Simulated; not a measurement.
# C₃H₃FZn: one molecule under many settings

Aim: run C₃H₃FZn under a spread of inputs, and see what each costs and gives.

The runs use an electronic-structure code, Gaussian basis; the settings change from run to run.

### Step 1. The molecule

The geometry comes from an earlier relaxation with PBE0-D4 in a triple-zeta def2 set; it is a stationary point, not always the lowest conformer.

8 atoms, charge 0, spin multiplicity 1.

Atoms are counted from 1 here; the program's logs count them from 0.

Bond lengths: F1–C2 1.329 Å, C2–C3 1.346 Å, C2–Zn5 1.979 Å, C3–C4 1.504 Å, C3–H6 1.093 Å, C4–Zn5 2.033 Å, C4–H7 1.089 Å, C4–H8 1.089 Å. Angles: F1–C2–C3 123.3°, F1–C2–Zn5 150.9°, C3–C2–Zn5 85.9°, C2–C3–C4 118.7°, C2–C3–H6 120.7°, C4–C3–H6 120.7°, C3–C4–Zn5 80.1°, C3–C4–H7 114.6°, C3–C4–H8 114.6°, Zn5–C4–H7 117.1°, Zn5–C4–H8 117.1°, H7–C4–H8 110.4°, C2–Zn5–C4 75.4°.

### Step 2. r2SCAN50/aug-cc-pVDZ

Options: D3(BJ) with three-body dispersion, high accuracy.

Input file in.yaml:

```yaml
crystal:
  periodic: [false, false, false]
  atoms:
    - {symbol: F, position_ang: [0.804532, 1.885892, 1.553744]}
    - {symbol: C, position_ang: [0.312601, 1.217227, 0.515485]}
    - {symbol: C, position_ang: [0.216505, -0.125344, 0.480261]}
    - {symbol: C, position_ang: [-0.357475, -0.775239, -0.748629]}
    - {symbol: Zn, position_ang: [-0.479092, 1.178044, -1.298347]}
    - {symbol: H, position_ang: [0.548722, -0.730291, 1.327418]}
    - {symbol: H, position_ang: [0.342195, -1.403063, -1.299325]}
    - {symbol: H, position_ang: [-1.295889, -1.304425, -0.586409]}
basis:
  gaussian: {orbitals: aug-cc-pVDZ}
hamiltonian: {xc: {name: r2SCAN50}, dispersion: d3bjatm}
accuracy: high
output: {forces: true}
```

Command:

```bash
$ dft run in.yaml --threads 4 --pin off --events-out ev --progress --plain --max-ram 10444MiB
```

Output:

```text
Functional definition: r2SCAN50
  name "r2SCAN50"
  cite "Bursch, Neugebauer, Ehlert & Grimme, J. Chem. Phys. 156, 134105 (2022) doi:10.1063/5.0086040"
  cite "Furness, Kaplan, Ning, Perdew & Sun, J. Phys. Chem. Lett. 11, 8208 (2020) doi:10.1021/acs.jpclett.0c02405"
  cite "Furness, Kaplan, Ning, Perdew & Sun, J. Phys. Chem. Lett. 11, 9248 (2020) doi:10.1021/acs.jpclett.0c03077"
  parent r2scan
  parameter a = 0.5
  parameter k0 = 0.174
  parameter k1 = 0.065
  parameter a1 = 4.9479
  exchange = (1 - a)*r2scan_x(k0 = k0, k1 = k1, a1 = a1) + a*exact_x
  correlation = r2scan_c
3553 factors; integrals over basis functions are off by at most 4.1e-9 eV
mean field evaluation 1: about -54279.5519 eV, gradient 6.0e1 eV
mean field evaluation 2: about -54269.8813 eV, gradient 8.5e1 eV
mean field evaluation 4: about -54288.1428 eV, gradient 5.2e0 eV
mean field evaluation 8: about -54288.4682 eV, gradient 5.9e-1 eV
mean field evaluation 16: about -54288.4688 eV, gradient 8.2e-4 eV
mean field -54288.46880854 eV, -1995.0644306682 hartree, gradient 3.0e-8 eV, S^2 0.000000; 0 other end points of the search recorded, 0 dependent functions left out
the calculation of the forces begins
reference -54288.46881019 eV, -1995.0644307286 hartree; 30, 30 occupied and 148, 148 virtual orbitals, 3553 factors
Total energy: -54288.52402879 eV, -1995.0664599748 hartree
Atom 0 at     0.804532     1.885892     1.553744 Å, force    -0.003764    -0.110382     0.005823 eV/Å
Atom 1 at     0.312601     1.217227     0.515485 Å, force    -0.182982    -0.128550    -0.401986 eV/Å
Atom 2 at     0.216505    -0.125344     0.480261 Å, force     0.095062     0.112891     0.204041 eV/Å
Atom 3 at    -0.357475    -0.775239    -0.748629 Å, force    -0.073051     0.309087    -0.211664 eV/Å
Atom 4 at    -0.479092     1.178044    -1.298347 Å, force     0.128445    -0.248585     0.329696 eV/Å
Atom 5 at     0.548722    -0.730291     1.327418 Å, force    -0.016040     0.033583    -0.041639 eV/Å
Atom 6 at     0.342195    -1.403063    -1.299325 Å, force    -0.033805     0.019485     0.083902 eV/Å
Atom 7 at    -1.295889    -1.304425    -0.586409 Å, force     0.086134     0.012470     0.031828 eV/Å
Dipole moment:    -0.272764     0.078771    -0.637710 e Å
```

Wall time 12 s (4 threads of Intel Xeon 6975P-C, shared host); peak memory 1.2 GiB.

Largest force 0.460 eV/Å, dipole 3.35 D.

### Step 3. PBE/cc-pVDZ

Set apart from the defaults: coordinates scaled by 1.05, D3(BJ) with three-body dispersion, relativity set to none.

Input file in.yaml:

```yaml
crystal:
  periodic: [false, false, false]
  atoms:
    - {symbol: F, position_ang: [0.844758, 1.980187, 1.631432]}
    - {symbol: C, position_ang: [0.328231, 1.278088, 0.541259]}
    - {symbol: C, position_ang: [0.227330, -0.131612, 0.504274]}
    - {symbol: C, position_ang: [-0.375349, -0.814001, -0.786060]}
    - {symbol: Zn, position_ang: [-0.503046, 1.236946, -1.363264]}
    - {symbol: H, position_ang: [0.576158, -0.766806, 1.393789]}
    - {symbol: H, position_ang: [0.359305, -1.473216, -1.364291]}
    - {symbol: H, position_ang: [-1.360683, -1.369646, -0.615729]}
basis:
  gaussian: {orbitals: cc-pVDZ}
hamiltonian: {xc: {name: PBE}, dispersion: d3bjatm, pseudopotentials: {relativity: none}}
```

Same command.

Output:

```text
Functional definition: PBE
  name "PBE"
  cite "Perdew, Burke & Ernzerhof, Phys. Rev. Lett. 77, 3865 (1996) doi:10.1103/PhysRevLett.77.3865"
  parent pbe
  parameter kappa = 0.804
  parameter beta = 0.06672455060314922
  exchange = pbe_x(kappa = kappa, mu = beta*pi^2/3)
  correlation = pbe_c(beta = beta)
1342 factors; their error is unknown
mean field evaluation 1: about -54264.8250 eV, gradient 8.4e1 eV
mean field evaluation 2: about -54112.5554 eV, gradient 2.4e2 eV
mean field evaluation 4: about -54272.8891 eV, gradient 4.9e1 eV
mean field evaluation 8: about -54280.9092 eV, gradient 5.0e-1 eV
mean field evaluation 16: about -54280.8725 eV, gradient 9.3e-4 eV
mean field -54280.87246650 eV, -1994.7852702469 hartree, gradient 3.5e-5 eV, S^2 0.000000; 0 other end points of the search recorded, 0 dependent functions left out
reference -54280.87250872 eV, -1994.7852717985 hartree; 30, 30 occupied and 84, 84 virtual orbitals, 1342 factors
Total energy: -54281.03065858 eV, -1994.7910836988 hartree
```

It took 0.6 s on 4 threads of Intel Xeon 6975P-C, shared host.

### Step 4. PBE-QIDH/aug-cc-pVDZ

Set apart from the defaults: a point charge of 1.00 e beside it, high accuracy.

Input file in.yaml:

```yaml
crystal:
  periodic: [false, false, false]
  atoms:
    - {symbol: F, position_ang: [0.804532, 1.885892, 1.553744]}
    - {symbol: C, position_ang: [0.312601, 1.217227, 0.515485]}
    - {symbol: C, position_ang: [0.216505, -0.125344, 0.480261]}
    - {symbol: C, position_ang: [-0.357475, -0.775239, -0.748629]}
    - {symbol: Zn, position_ang: [-0.479092, 1.178044, -1.298347]}
    - {symbol: H, position_ang: [0.548722, -0.730291, 1.327418]}
    - {symbol: H, position_ang: [0.342195, -1.403063, -1.299325]}
    - {symbol: H, position_ang: [-1.295889, -1.304425, -0.586409]}
basis:
  gaussian: {orbitals: aug-cc-pVDZ, point_charges: [{charge: 1.00, position_ang: [5.725, -0.628, -0.785]}]}
hamiltonian: {xc: {name: PBE-QIDH}}
accuracy: high
output: {forces: true}
```

The command is unchanged.

Output:

```text
Functional definition: PBE-QIDH
  name "PBE-QIDH"
  cite "Brémond, Sancho-García, Pérez-Jiménez & Adamo, J. Chem. Phys. 141, 031101 (2014) doi:10.1063/1.4890314"
  cite "Perdew, Burke & Ernzerhof, Phys. Rev. Lett. 77, 3865 (1996) doi:10.1103/PhysRevLett.77.3865"
  parameter a = 3^(-1/3)
  parameter c = 1/3
  exchange = (1 - a)*pbe_x + a*exact_x
  correlation = (1 - c)*pbe_c + c*(mp2_os + mp2_ss)
3553 factors; integrals over basis functions are off by at most 4.1e-9 eV
mean field evaluation 1: about -54255.4497 eV, gradient 5.2e1 eV
mean field evaluation 2: about -54255.5037 eV, gradient 5.2e1 eV
mean field evaluation 4: about -54261.9756 eV, gradient 8.4e0 eV
mean field evaluation 8: about -54262.1097 eV, gradient 8.9e-1 eV
mean field evaluation 16: about -54262.1118 eV, gradient 2.3e-3 eV
mean field -54262.11180849 eV, -1994.0958287816 hartree, gradient 8.4e-8 eV, S^2 0.000000; 0 other end points of the search recorded, 0 dependent functions left out
9 core orbitals not correlated: weight in the atoms' cores, before any rotation towards them, 1.000 or more for the frozen orbitals, at most 0.000 for the correlated occupied ones
reference -54262.11181095 eV, -1994.0958288721 hartree; 21, 21 occupied and 148, 148 virtual orbitals, 3553 factors
second order -39.73995133 eV of doubles, -0.00000000 eV of singles
the calculation of the forces begins
mean field evaluation 32: about -54262.1118 eV, gradient 8.4e-8 eV
Total energy: -54275.35846140 eV, -1994.5826342970 hartree
Atom 0 at     0.804532     1.885892     1.553744 Å, force     0.220000     0.201397     0.410194 eV/Å
Atom 1 at     0.312601     1.217227     0.515485 Å, force    -0.206147     0.360612    -0.764700 eV/Å
Atom 2 at     0.216505    -0.125344     0.480261 Å, force     0.185770    -0.550706     0.147013 eV/Å
Atom 3 at    -0.357475    -0.775239    -0.748629 Å, force    -0.026397     0.441755    -0.230767 eV/Å
Atom 4 at    -0.479092     1.178044    -1.298347 Å, force    -0.059549    -0.189727     0.272916 eV/Å
Atom 5 at     0.548722    -0.730291     1.327418 Å, force    -0.049417    -0.082261     0.174013 eV/Å
Atom 6 at     0.342195    -1.403063    -1.299325 Å, force     0.085349    -0.137362    -0.066406 eV/Å
Atom 7 at    -1.295889    -1.304425    -0.586409 Å, force    -0.103986    -0.060604     0.019327 eV/Å
Dipole moment:    -0.433293     0.099772    -0.587932 e Å
```

Run time: 20 s. Hardware: 4 threads of Intel Xeon 6975P-C, shared host; peak memory 1.1 GiB.

Largest force 0.870 eV/Å, dipole 3.54 D.

### Step 5. LC-wPBE/def2-TZVPD

Options: charge +1, multiplicity 2, high accuracy.

Edit in.yaml of step 4 so:

```diff
@@ -12,4 +12,6 @@
 basis:
-  gaussian: {orbitals: aug-cc-pVDZ, point_charges: [{charge: 1.00, position_ang: [5.725, -0.628, -0.785]}]}
-hamiltonian: {xc: {name: PBE-QIDH}}
+  gaussian: {orbitals: def2-TZVPD}
+total_charge: 1
+magnetization: {spin_polarized: true, initial_magnetization: 1}
+hamiltonian: {xc: {name: LC-wPBE}}
 accuracy: high
```

Same command.

Output:

```text
Functional definition: LC-wPBE
  name "LC-wPBE"
  cite "Vydrov & Scuseria, J. Chem. Phys. 125, 234109 (2006) doi:10.1063/1.2409292"
  cite "Heyd & Scuseria, J. Chem. Phys. 120, 7274 (2004) doi:10.1063/1.1668634"
  cite "Ernzerhof & Perdew, J. Chem. Phys. 109, 3313 (1998) doi:10.1063/1.476928"
  cite "Perdew, Burke & Ernzerhof, Phys. Rev. Lett. 77, 3865 (1996) doi:10.1103/PhysRevLett.77.3865"
  parent pbe
  parameter omega = 0.4/bohr
  exchange = pbe_x_sr(omega) + exact_x_lr(omega)
  correlation = pbe_c
3812 factors; integrals over basis functions are off by at most 4.5e-9 eV
844 factors; integrals over basis functions are off by at most 2.1e-9 eV
mean field evaluation 1: about -54263.4193 eV, gradient 6.5e1 eV
mean field evaluation 2: about -54255.9873 eV, gradient 1.0e2 eV
mean field evaluation 4: about -54276.6402 eV, gradient 4.5e0 eV
mean field evaluation 8: about -54276.7720 eV, gradient 4.0e-1 eV
mean field evaluation 16: about -54276.7810 eV, gradient 1.4e-2 eV
mean field evaluation 32: about -54276.7810 eV, gradient 3.9e-5 eV
mean field evaluation 64: about -54276.0435 eV, gradient 5.1e0 eV
mean field -54276.78104496 eV, -1994.6349132787 hartree, gradient 8.2e-8 eV, S^2 0.824217; 4 other end points of the search recorded, 0 dependent functions left out
the calculation of the forces begins
reference -54276.78104496 eV, -1994.6349132788 hartree; 30, 29 occupied and 199, 200 virtual orbitals, 3812 factors
Total energy: -54276.78104496 eV, -1994.6349132788 hartree
Atom 0 at     0.804532     1.885892     1.553744 Å, force    -0.780634    -0.234473    -1.762127 eV/Å
Atom 1 at     0.312601     1.217227     0.515485 Å, force     0.430524    -1.690608     1.223328 eV/Å
Atom 2 at     0.216505    -0.125344     0.480261 Å, force     0.356735     1.105260     0.668213 eV/Å
Atom 3 at    -0.357475    -0.775239    -0.748629 Å, force     0.510882    -1.273211     1.349921 eV/Å
Atom 4 at    -0.479092     1.178044    -1.298347 Å, force    -0.163858     1.433271    -0.574885 eV/Å
Atom 5 at     0.548722    -0.730291     1.327418 Å, force    -0.062270    -0.115244    -0.127131 eV/Å
Atom 6 at     0.342195    -1.403063    -1.299325 Å, force     0.038475     0.376493    -0.469088 eV/Å
Atom 7 at    -1.295889    -1.304425    -0.586409 Å, force    -0.329853     0.398511    -0.308231 eV/Å
Dipole moment:    -0.348058    -0.421856    -0.741492 e Å
```

It took 21 s on 4 threads of Intel Xeon 6975P-C, shared host; peak memory 1.9 GiB.

Largest force 2.131 eV/Å, ⟨S²⟩ 0.824.

(Part 1 of 2 ends here.)
